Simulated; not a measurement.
# CH4B2Te: single points with varied inputs

How do the results and run time of CH4B2Te respond when the settings are drawn wide?

The runs use an electronic-structure code, Gaussian basis; the settings change from run to run.

### 1 The geometry

The structure was relaxed beforehand with PBE0-D4 in a triple-zeta def2 set. Te takes a core potential in def2 sets; no spin-orbit term is included.

8 atoms, charge 0, spin multiplicity 1.

Atoms are counted from 1 here; the program's logs count them from 0.

Bond lengths: B1–B2 1.638 Å, B1–Te3 2.402 Å, B1–C4 1.560 Å, B1–H5 1.200 Å, B2–Te3 2.171 Å, B2–H6 1.184 Å, Te3–C4 2.210 Å, C4–H7 1.084 Å, C4–H8 1.088 Å. Angles: B2–B1–Te3 61.6°, B2–B1–C4 111.1°, B2–B1–H5 122.7°, Te3–B1–C4 63.7°, Te3–B1–H5 121.2°, C4–B1–H5 120.1°, B1–B2–Te3 76.8°, B1–B2–H6 154.3°, Te3–B2–H6 127.6°, B1–Te3–B2 41.6°, B1–Te3–C4 39.2°, B2–Te3–C4 74.0°, B1–C4–Te3 77.0°, B1–C4–H7 120.8°, B1–C4–H8 120.4°, Te3–C4–H7 103.2°, Te3–C4–H8 115.0°, H7–C4–H8 112.7°.

Coordinates:

```xyz
8
CH4B2Te
B    -0.5787    0.4026   -0.2848
B     0.5410    1.3140    0.4887
Te    0.7126   -0.6177    1.4650
C    -0.0336   -1.0297   -0.5740
H    -1.7587    0.5841   -0.1627
H     1.0489    2.3343    0.8112
H     0.8765   -1.1716   -1.1462
H    -0.7159   -1.8733   -0.6529
```

### 2 revPBE/def2-SVPD

Set apart from the defaults: D3(BJ) with three-body dispersion.

Input file in.yaml:

```yaml
crystal:
  periodic: [false, false, false]
  atoms:
    - {symbol: B, position_ang: [-0.578706, 0.402565, -0.284825]}
    - {symbol: B, position_ang: [0.540981, 1.314000, 0.488699]}
    - {symbol: Te, position_ang: [0.712637, -0.617656, 1.465026]}
    - {symbol: C, position_ang: [-0.033640, -1.029734, -0.574048]}
    - {symbol: H, position_ang: [-1.758673, 0.584097, -0.162737]}
    - {symbol: H, position_ang: [1.048913, 2.334318, 0.811161]}
    - {symbol: H, position_ang: [0.876499, -1.171598, -1.146228]}
    - {symbol: H, position_ang: [-0.715909, -1.873291, -0.652949]}
basis:
  gaussian: {orbitals: def2-SVPD}
hamiltonian: {xc: {name: revPBE}, dispersion: d3bjatm}
output: {forces: true}
```

Launch:

```console
$ dft run in.yaml --threads 2 --pin off --events-out ev --progress --plain --max-ram 4352MiB
```

Standard output:

```text
Functional definition: revPBE
  name "revPBE"
  cite "Zhang & Yang, Phys. Rev. Lett. 80, 890 (1998) doi:10.1103/PhysRevLett.80.890"
  cite "Perdew, Burke & Ernzerhof, Phys. Rev. Lett. 77, 3865 (1996) doi:10.1103/PhysRevLett.77.3865"
  parameter kappa = 1.245
  parameter beta = 0.06672455060314922
  exchange = pbe_x(kappa = kappa, mu = beta*pi^2/3)
  correlation = pbe_c(beta = beta)
1123 factors; their error is unknown
mean field evaluation 1: about -9727.3683 eV, gradient 7.5e1 eV
mean field evaluation 2: about -9565.6392 eV, gradient 1.9e2 eV
mean field evaluation 4: about -9744.8846 eV, gradient 1.8e1 eV
mean field evaluation 8: about -9745.9097 eV, gradient 1.3e-1 eV
mean field evaluation 16: about -9745.8812 eV, gradient 7.7e-4 eV
mean field -9745.88118732 eV, -358.1545276383 hartree, gradient 6.1e-5 eV, S^2 0.000000; 0 other end points of the search recorded, 0 dependent functions left out
the calculation of the forces begins
reference -9745.88126616 eV, -358.1545305359 hartree; 22, 22 occupied and 105, 105 virtual orbitals, 1123 factors
Total energy: -9746.34989722 eV, -358.1717524096 hartree
Atom 0 at    -0.578706     0.402565    -0.284825 Å, force    -0.069003     0.243473    -0.208053 eV/Å
Atom 1 at     0.540981     1.314000     0.488699 Å, force     0.019681     0.153367    -0.179278 eV/Å
Atom 2 at     0.712637    -0.617656     1.465026 Å, force     0.304545    -0.285199     0.816018 eV/Å
Atom 3 at    -0.033640    -1.029734    -0.574048 Å, force    -0.139980    -0.054457    -0.225943 eV/Å
Atom 4 at    -1.758673     0.584097    -0.162737 Å, force    -0.422779     0.061526     0.024286 eV/Å
Atom 5 at     1.048913     2.334318     0.811161 Å, force     0.202605     0.398073     0.163565 eV/Å
Atom 6 at     0.876499    -1.171598    -1.146228 Å, force     0.451394    -0.075152    -0.328599 eV/Å
Atom 7 at    -0.715909    -1.873291    -0.652949 Å, force    -0.346463    -0.441632    -0.061995 eV/Å
Dipole moment:     0.173841    -0.228278     0.063422 e Å
```

Wall time 2.1 s (2 threads of Arm Neoverse V2, shared host).

Largest force 0.916 eV/Å, dipole 1.41 D.

### 3 RPA/ANO-RCC-VTZP

Set apart from the defaults: high accuracy.

in.yaml: that of step 2 with these lines changed.

```diff
@@ -12,4 +12,5 @@
 basis:
-  gaussian: {orbitals: def2-SVPD}
-hamiltonian: {xc: {name: revPBE}, dispersion: d3bjatm}
-output: {forces: true}
+  gaussian: {orbitals: ANO-RCC-VTZP}
+hamiltonian: {xc: {name: HF}}
+correlation: {method: rpa}
+accuracy: high
```

The command is unchanged.

Standard output:

```text
Functional definition: HF
  name "HF"
  cite "Fock, Z. Phys. 61, 126 (1930) doi:10.1007/BF01340294"
  parent pbe
  exchange = exact_x
  correlation = 0
4025 factors; integrals over basis functions are off by at most 4.7e-9 eV
mean field evaluation 1: about -187223.4553 eV, gradient 2.7e1 eV
mean field evaluation 2: about -187223.6088 eV, gradient 2.7e1 eV
mean field evaluation 4: about -187226.0848 eV, gradient 4.8e0 eV
mean field evaluation 8: about -187226.1694 eV, gradient 2.1e-1 eV
mean field evaluation 16: about -187226.1701 eV, gradient 2.2e-8 eV
mean field -187226.17008591 eV, -6880.4348442009 hartree, gradient 2.4e-8 eV, S^2 0.000000; 0 other end points of the search recorded, 0 dependent functions left out
21 core orbitals not correlated: weight in the atoms' cores, before any rotation towards them, 1.000 or more for the frozen orbitals, at most 0.000 for the correlated occupied ones
reference -187226.17008591 eV, -6880.4348442009 hartree; 15, 15 occupied and 178, 178 virtual orbitals, 4025 factors
Total energy: -187254.23819640 eV, -6881.4663282365 hartree
Relativity: scalar
```

It took 2.3 min on 2 threads of Arm Neoverse V2, shared host; peak memory 1.9 GiB.

### 4 wB97X/ANO-RCC-VTZP

Set apart from the defaults: a grid of angular degree 47, the search for lower states set to light.

in.yaml: that of step 3 with these lines changed.

```diff
@@ -12,5 +12,4 @@
 basis:
-  gaussian: {orbitals: ANO-RCC-VTZP}
-hamiltonian: {xc: {name: HF}}
-correlation: {method: rpa}
-accuracy: high
+  gaussian: {orbitals: ANO-RCC-VTZP, final_grid: {core_spheres: 20, valence_spheres: 16, degree: 47}}
+hamiltonian: {xc: {name: wB97X}}
+scf: {lower_state_search: light}
```

Launched as before.

Standard output:

```text
Functional definition: wB97X
  name "wB97X"
  cite "Chai & Head-Gordon, J. Chem. Phys. 128, 084106 (2008) doi:10.1063/1.2834918"
  cite "Becke, J. Chem. Phys. 107, 8554 (1997) doi:10.1063/1.475007"
  parameter omega = 0.3/bohr
  parameter cx = 0.157706
  parameter cx1 = 0.726479
  parameter cx2 = 1.04760
  parameter cx3 = -5.70635
  parameter cx4 = 13.2794
  parameter css1 = -4.33879
  parameter css2 = 18.2308
  parameter css3 = -31.7430
  parameter css4 = 17.2901
  parameter cos1 = 2.37031
  parameter cos2 = -11.3995
  parameter cos3 = 6.58405
  parameter cos4 = -3.78132
  # The coefficients of nought are those of the uniform gas.
  exchange = spin_sum(e_x_unif_sr(omega)*poly(b97_u_x, 1 - cx, cx1, cx2, cx3, cx4)) + cx*exact_x_sr(omega)
      + exact_x_lr(omega)
  correlation = spin_sum(e_c_pw_same_spin*poly(b97_u_same, 1, css1, css2, css3, css4))
      + integral(e_c_pw_opposite_spin*poly(b97_u_opposite, 1, cos1, cos2, cos3, cos4))
1705 factors; their error is unknown
360 factors; integrals over basis functions are off by at most 1.0e-5 eV
mean field evaluation 1: about -187325.6808 eV, gradient 3.6e1 eV
mean field evaluation 2: about -187325.7578 eV, gradient 3.8e1 eV
mean field evaluation 4: about -187329.1964 eV, gradient 1.7e0 eV
mean field evaluation 8: about -187329.2043 eV, gradient 2.1e-1 eV
mean field evaluation 16: about -187329.2837 eV, gradient 8.6e-4 eV
mean field -187329.28369779 eV, -6884.2241995447 hartree, gradient 6.3e-5 eV, S^2 0.000000; 0 other end points of the search recorded, 0 dependent functions left out
reference -187329.28365046 eV, -6884.2241978054 hartree; 36, 36 occupied and 178, 178 virtual orbitals, 1705 factors
Total energy: -187329.28365046 eV, -6884.2241978054 hartree
Relativity: scalar
```

Run time: 20 s. Hardware: 2 threads of Arm Neoverse V2, shared host; peak memory 0.77 GiB.

### 5 CAM-B3LYP/def2-TZVPD

Set apart from the defaults: atoms shaken by 0.15 Å.

Input file in.yaml:

```yaml
crystal:
  periodic: [false, false, false]
  atoms:
    - {symbol: B, position_ang: [-0.687555, 0.269151, -0.143613]}
    - {symbol: B, position_ang: [0.610284, 1.112072, 0.580181]}
    - {symbol: Te, position_ang: [0.909257, -0.602025, 1.504831]}
    - {symbol: C, position_ang: [-0.104190, -1.308269, -0.459239]}
    - {symbol: H, position_ang: [-2.017790, 0.736881, -0.211278]}
    - {symbol: H, position_ang: [1.076238, 2.317313, 0.643133]}
    - {symbol: H, position_ang: [1.057859, -1.237309, -1.084305]}
    - {symbol: H, position_ang: [-0.616425, -2.111181, -0.784920]}
basis:
  gaussian: {orbitals: def2-TZVPD}
hamiltonian: {xc: {name: CAM-B3LYP}}
```

Same command.

Standard output:

```text
Functional definition: CAM-B3LYP
  name "CAM-B3LYP"
  cite "Yanai, Tew & Handy, Chem. Phys. Lett. 393, 51 (2004) doi:10.1016/j.cplett.2004.06.011"
  cite "Iikura, Tsuneda, Yanai & Hirao, J. Chem. Phys. 115, 3540 (2001) doi:10.1063/1.1383587"
  cite "Becke, Phys. Rev. A 38, 3098 (1988) doi:10.1103/PhysRevA.38.3098"
  cite "Lee, Yang & Parr, Phys. Rev. B 37, 785 (1988) doi:10.1103/PhysRevB.37.785"
  cite "Vosko, Wilk & Nusair, Can. J. Phys. 58, 1200 (1980) doi:10.1139/p80-159"
  parameter alpha = 0.19
  parameter beta = 0.46
  parameter omega = 0.33/bohr
  parameter ac = 0.81
  # Exact exchange under (alpha + beta erf(omega r))/r, Becke's under what is left of 1/r.
  exchange = (1 - alpha - beta)*b88_x + beta*b88_x_sr(omega) + alpha*exact_x + beta*exact_x_lr(omega)
  correlation = (1 - ac)*vwn5_c + ac*lyp_c
1185 factors; their error is unknown
466 factors; integrals over basis functions are off by at most 3.3e-5 eV
mean field evaluation 1: about -9737.3875 eV, gradient 4.8e1 eV
mean field evaluation 2: about -9732.1030 eV, gradient 6.6e1 eV
mean field evaluation 4: about -9743.7390 eV, gradient 2.6e0 eV
mean field evaluation 8: about -9743.7544 eV, gradient 1.3e-1 eV
mean field evaluation 16: about -9743.8545 eV, gradient 5.7e-4 eV
mean field -9743.85453219 eV, -358.0800494362 hartree, gradient 6.9e-5 eV, S^2 0.000000; 0 other end points of the search recorded, 0 dependent functions left out
reference -9743.85466993 eV, -358.0800544979 hartree; 22, 22 occupied and 184, 184 virtual orbitals, 1185 factors
Total energy: -9743.85466993 eV, -358.0800544979 hartree
```

Wall time 4.8 s (2 threads of Arm Neoverse V2, shared host); peak memory 0.45 GiB.

### 6 B3LYP5/def2-SVPD

This run has charge +1, multiplicity 2, atoms shaken by 0.03 Å.

Input file in.yaml:

```yaml
crystal:
  periodic: [false, false, false]
  atoms:
    - {symbol: B, position_ang: [-0.575195, 0.417502, -0.276387]}
    - {symbol: B, position_ang: [0.568279, 1.307342, 0.460638]}
    - {symbol: Te, position_ang: [0.713382, -0.678351, 1.549622]}
    - {symbol: C, position_ang: [-0.039235, -1.086768, -0.592023]}
    - {symbol: H, position_ang: [-1.734127, 0.584029, -0.197226]}
    - {symbol: H, position_ang: [1.071644, 2.368615, 0.806315]}
    - {symbol: H, position_ang: [0.864550, -1.172769, -1.152241]}
    - {symbol: H, position_ang: [-0.725872, -1.847590, -0.663619]}
basis:
  gaussian: {orbitals: def2-SVPD}
total_charge: 1
magnetization: {spin_polarized: true, initial_magnetization: 1}
hamiltonian: {xc: {name: B3LYP5}}
output: {forces: true}
```

The command is unchanged.

Standard output:

```text
Functional definition: B3LYP5
  name "B3LYP5"
  cite "Stephens, Devlin, Chabalowski & Frisch, J. Phys. Chem. 98, 11623 (1994) doi:10.1021/j100096a001"
  cite "Becke, Phys. Rev. A 38, 3098 (1988) doi:10.1103/PhysRevA.38.3098"
  cite "Lee, Yang & Parr, Phys. Rev. B 37, 785 (1988) doi:10.1103/PhysRevB.37.785"
  cite "Vosko, Wilk & Nusair, Can. J. Phys. 58, 1200 (1980) doi:10.1139/p80-159"
  parameter a0 = 0.2
  parameter ax = 0.72
  parameter ac = 0.81
  exchange = (1 - a0 - ax)*slater_x + ax*b88_x + a0*exact_x
  correlation = (1 - ac)*vwn5_c + ac*lyp_c
1360 factors; integrals over basis functions are off by at most 9.9e-4 eV
mean field evaluation 1: about -9712.2983 eV, gradient 5.8e1 eV
mean field evaluation 2: about -9613.1904 eV, gradient 1.2e2 eV
mean field evaluation 4: about -9733.7256 eV, gradient 8.6e0 eV
mean field evaluation 8: about -9734.3505 eV, gradient 5.0e-1 eV
mean field evaluation 16: about -9734.3607 eV, gradient 2.0e-2 eV
mean field evaluation 32: about -9734.3607 eV, gradient 2.8e-5 eV
mean field -9734.36073926 eV, -357.7311589812 hartree, gradient 5.6e-6 eV, S^2 0.753370; 5 other end points of the search recorded, 0 dependent functions left out
the calculation of the forces begins
reference -9734.36099652 eV, -357.7311684352 hartree; 22, 21 occupied and 105, 106 virtual orbitals, 1360 factors
Total energy: -9734.36099652 eV, -357.7311684352 hartree
Atom 0 at    -0.575195     0.417502    -0.276387 Å, force     1.113967    -1.346152    -1.265669 eV/Å
Atom 1 at     0.568279     1.307342     0.460638 Å, force    -0.397965     1.935293     0.163926 eV/Å
Atom 2 at     0.713382    -0.678351     1.549622 Å, force     0.204888    -1.059445     0.319771 eV/Å
Atom 3 at    -0.039235    -1.086768    -0.592023 Å, force     0.410400     3.893279     1.277852 eV/Å
Atom 4 at    -1.734127     0.584029    -0.197226 Å, force    -0.739769     0.161825     0.495224 eV/Å
Atom 5 at     1.071644     2.368615     0.806315 Å, force     0.042055    -0.879990    -0.312802 eV/Å
Atom 6 at     0.864550    -1.172769    -1.152241 Å, force     1.055192    -0.499990    -0.395810 eV/Å
Atom 7 at    -0.725872    -1.847590    -0.663619 Å, force    -1.688767    -2.204820    -0.282491 eV/Å
Dipole moment:     0.020424     0.129234    -0.248024 e Å
```

Run time: 11 s. Hardware: 2 threads of Arm Neoverse V2, shared host; peak memory 0.43 GiB.

Largest force 4.118 eV/Å, ⟨S²⟩ 0.753.

### 7 SPW92/ANO-RCC-VTZP

Options: charge +1, multiplicity 2, a point charge of -1.00 e beside it.

Input file in.yaml:

```yaml
crystal:
  periodic: [false, false, false]
  atoms:
    - {symbol: B, position_ang: [-0.578706, 0.402565, -0.284825]}
    - {symbol: B, position_ang: [0.540981, 1.314000, 0.488699]}
    - {symbol: Te, position_ang: [0.712637, -0.617656, 1.465026]}
    - {symbol: C, position_ang: [-0.033640, -1.029734, -0.574048]}
    - {symbol: H, position_ang: [-1.758673, 0.584097, -0.162737]}
    - {symbol: H, position_ang: [1.048913, 2.334318, 0.811161]}
    - {symbol: H, position_ang: [0.876499, -1.171598, -1.146228]}
    - {symbol: H, position_ang: [-0.715909, -1.873291, -0.652949]}
basis:
  gaussian: {orbitals: ANO-RCC-VTZP, point_charges: [{charge: -1.00, position_ang: [3.917, 0.339, -0.991]}]}
total_charge: 1
magnetization: {spin_polarized: true, initial_magnetization: 1}
hamiltonian: {xc: {name: SPW92}}
output: {forces: true}
```

Same command.

Standard output:

```text
Functional definition: SPW92
  name "SPW92"
  cite "Dirac, Proc. Camb. Phil. Soc. 26, 376 (1930) doi:10.1017/S0305004100016108"
  cite "Slater, Phys. Rev. 81, 385 (1951) doi:10.1103/PhysRev.81.385"
  cite "Perdew & Wang, Phys. Rev. B 45, 13244 (1992) doi:10.1103/PhysRevB.45.13244"
  exchange = slater_x
  correlation = pw_c
1588 factors; their error is unknown
mean field evaluation 1: about -187085.4005 eV, gradient 7.7e1 eV
mean field evaluation 2: about -186871.5528 eV, gradient 1.8e2 eV
mean field evaluation 4: about -187116.7259 eV, gradient 1.8e1 eV
mean field evaluation 8: about -187118.3005 eV, gradient 4.5e0 eV
mean field evaluation 16: about -187118.4706 eV, gradient 8.1e-2 eV
mean field evaluation 32: about -187118.4518 eV, gradient 1.0e-3 eV
mean field -187118.45180641 eV, -6876.4762704436 hartree, gradient 4.2e-6 eV, S^2 0.752165; 5 other end points of the search recorded, 0 dependent functions left out
the calculation of the forces begins
reference -187118.45185863 eV, -6876.4762723625 hartree; 36, 35 occupied and 178, 179 virtual orbitals, 1588 factors
Total energy: -187118.45185863 eV, -6876.4762723625 hartree
Relativity: scalar
Atom 0 at    -0.578706     0.402565    -0.284825 Å, force     1.562703    -0.654163     0.015998 eV/Å
Atom 1 at     0.540981     1.314000     0.488699 Å, force    -0.732401     1.305011    -0.695455 eV/Å
Atom 2 at     0.712637    -0.617656     1.465026 Å, force     0.304602    -0.769122    -0.496302 eV/Å
Atom 3 at    -0.033640    -1.029734    -0.574048 Å, force    -0.648098     0.279583     0.330891 eV/Å
Atom 4 at    -1.758673     0.584097    -0.162737 Å, force    -0.316740     0.251633     0.361764 eV/Å
Atom 5 at     1.048913     2.334318     0.811161 Å, force     0.177067    -0.020090     0.128695 eV/Å
Atom 6 at     0.876499    -1.171598    -1.146228 Å, force     0.731361    -0.040416    -0.047408 eV/Å
Atom 7 at    -0.715909    -1.873291    -0.652949 Å, force    -0.224982    -0.216281    -0.018139 eV/Å
Dipole moment:     0.267562     0.135270    -0.350717 e Å
```

Wall time 17 s (2 threads of Arm Neoverse V2, shared host); peak memory 0.6 GiB.

Largest force 1.694 eV/Å, ⟨S²⟩ 0.752.

### 8 B97M-V/def2-mTZVPP

Options: charge -1, multiplicity 2, atoms shaken by 0.03 Å, high accuracy.

Input file in.yaml:

```yaml
crystal:
  periodic: [false, false, false]
  atoms:
    - {symbol: B, position_ang: [-0.581757, 0.378685, -0.276022]}
    - {symbol: B, position_ang: [0.534198, 1.256598, 0.493061]}
    - {symbol: Te, position_ang: [0.700354, -0.621296, 1.486346]}
    - {symbol: C, position_ang: [-0.026102, -1.008218, -0.528274]}
    - {symbol: H, position_ang: [-1.738043, 0.605437, -0.165772]}
    - {symbol: H, position_ang: [1.063049, 2.385589, 0.849319]}
    - {symbol: H, position_ang: [0.893474, -1.198804, -1.155243]}
    - {symbol: H, position_ang: [-0.717604, -1.885773, -0.659240]}
basis:
  gaussian: {orbitals: def2-mTZVPP}
total_charge: -1
magnetization: {spin_polarized: true, initial_magnetization: 1}
hamiltonian: {xc: {name: B97M-V}}
accuracy: high
output: {forces: true}
```

Same command.

Standard output:

```text
Functional definition: B97M-V
  name "B97M-V"
  cite "Mardirossian & Head-Gordon, J. Chem. Phys. 142, 074111 (2015) doi:10.1063/1.4907719"
  cite "Becke, J. Chem. Phys. 107, 8554 (1997) doi:10.1063/1.475007"
  cite "Vydrov & Van Voorhis, J. Chem. Phys. 133, 244103 (2010) doi:10.1063/1.3521275"
  # Of w^i u^j: cxij and so on, Table III.
  parameter cx00 = 1.000
  parameter cx01 = 1.308
  parameter cx02 = 1.901
  parameter cx10 = 0.416
  parameter cx11 = 3.070
  parameter css00 = 1.000
  parameter css02 = -1.855
  parameter css10 = -5.668
  parameter css32 = -20.497
  parameter css42 = -20.364
  parameter cos00 = 1.000
  parameter cos01 = 1.573
  parameter cos03 = -6.298
  parameter cos10 = 2.535
  parameter cos32 = -6.427
  parameter b = 6.0
  parameter c = 0.01
  gx(w, u) = cx00 + cx01*u + cx02*u^2 + (cx10 + cx11*u)*w
  gss(w, u) = css00 + css02*u^2 + css10*w + (css32*w^3 + css42*w^4)*u^2
  gos(w, u) = cos00 + cos01*u + cos03*u^3 + cos10*w + cos32*w^3*u^2
  exchange = spin_sum(e_x_unif_s*gx(b97_w, b97_u_x))
  correlation = spin_sum(e_c_pw_mod_same_spin*gss(b97_w, b97_u_same))
      + integral(e_c_pw_mod_opposite_spin*gos(b97_w_opposite, b97_u_opposite)) + vv10(b, c)
2526 factors; integrals over basis functions are off by at most 3.5e-9 eV
mean field evaluation 1: about -9738.5628 eV, gradient 3.8e1 eV
mean field evaluation 2: about -9662.1154 eV, gradient 9.9e1 eV
mean field evaluation 4: about -9747.6796 eV, gradient 9.0e0 eV
mean field evaluation 8: about -9748.2101 eV, gradient 9.4e-2 eV
mean field evaluation 16: about -9748.2041 eV, gradient 3.2e-4 eV
mean field evaluation 32: about -9746.2129 eV, gradient 6.1e0 eV
mean field -9748.20413943 eV, -358.2398945541 hartree, gradient 5.2e-8 eV, S^2 0.758129; 2 other end points of the search recorded, 0 dependent functions left out
the calculation of the forces begins
reference -9748.20414510 eV, -358.2398947624 hartree; 23, 22 occupied and 90, 91 virtual orbitals, 2526 factors
Total energy: -9748.20414510 eV, -358.2398947624 hartree
Atom 0 at    -0.581757     0.378685    -0.276022 Å, force    -0.012077     1.453935    -0.173923 eV/Å
Atom 1 at     0.534198     1.256598     0.493061 Å, force     1.139943     2.871892    -0.194041 eV/Å
Atom 2 at     0.700354    -0.621296     1.486346 Å, force     0.931166    -1.425346     1.843590 eV/Å
Atom 3 at    -0.026102    -1.008218    -0.528274 Å, force     0.164812    -2.427335    -1.840847 eV/Å
Atom 4 at    -1.738043     0.605437    -0.165772 Å, force    -0.816682    -0.140457    -0.322019 eV/Å
Atom 5 at     1.063049     2.385589     0.849319 Å, force    -0.877753    -1.482789    -0.361926 eV/Å
Atom 6 at     0.893474    -1.198804    -1.155243 Å, force    -1.042321     0.484842     0.843823 eV/Å
Atom 7 at    -0.717604    -1.885773    -0.659240 Å, force     0.512911     0.665259     0.205343 eV/Å
Dipole moment:     0.247552    -0.839221     0.398110 e Å
```

It took 61 s on 2 threads of Arm Neoverse V2, shared host; peak memory 1 GiB.

Largest force 3.096 eV/Å, ⟨S²⟩ 0.758.

(Continued in part 2 of 2.)
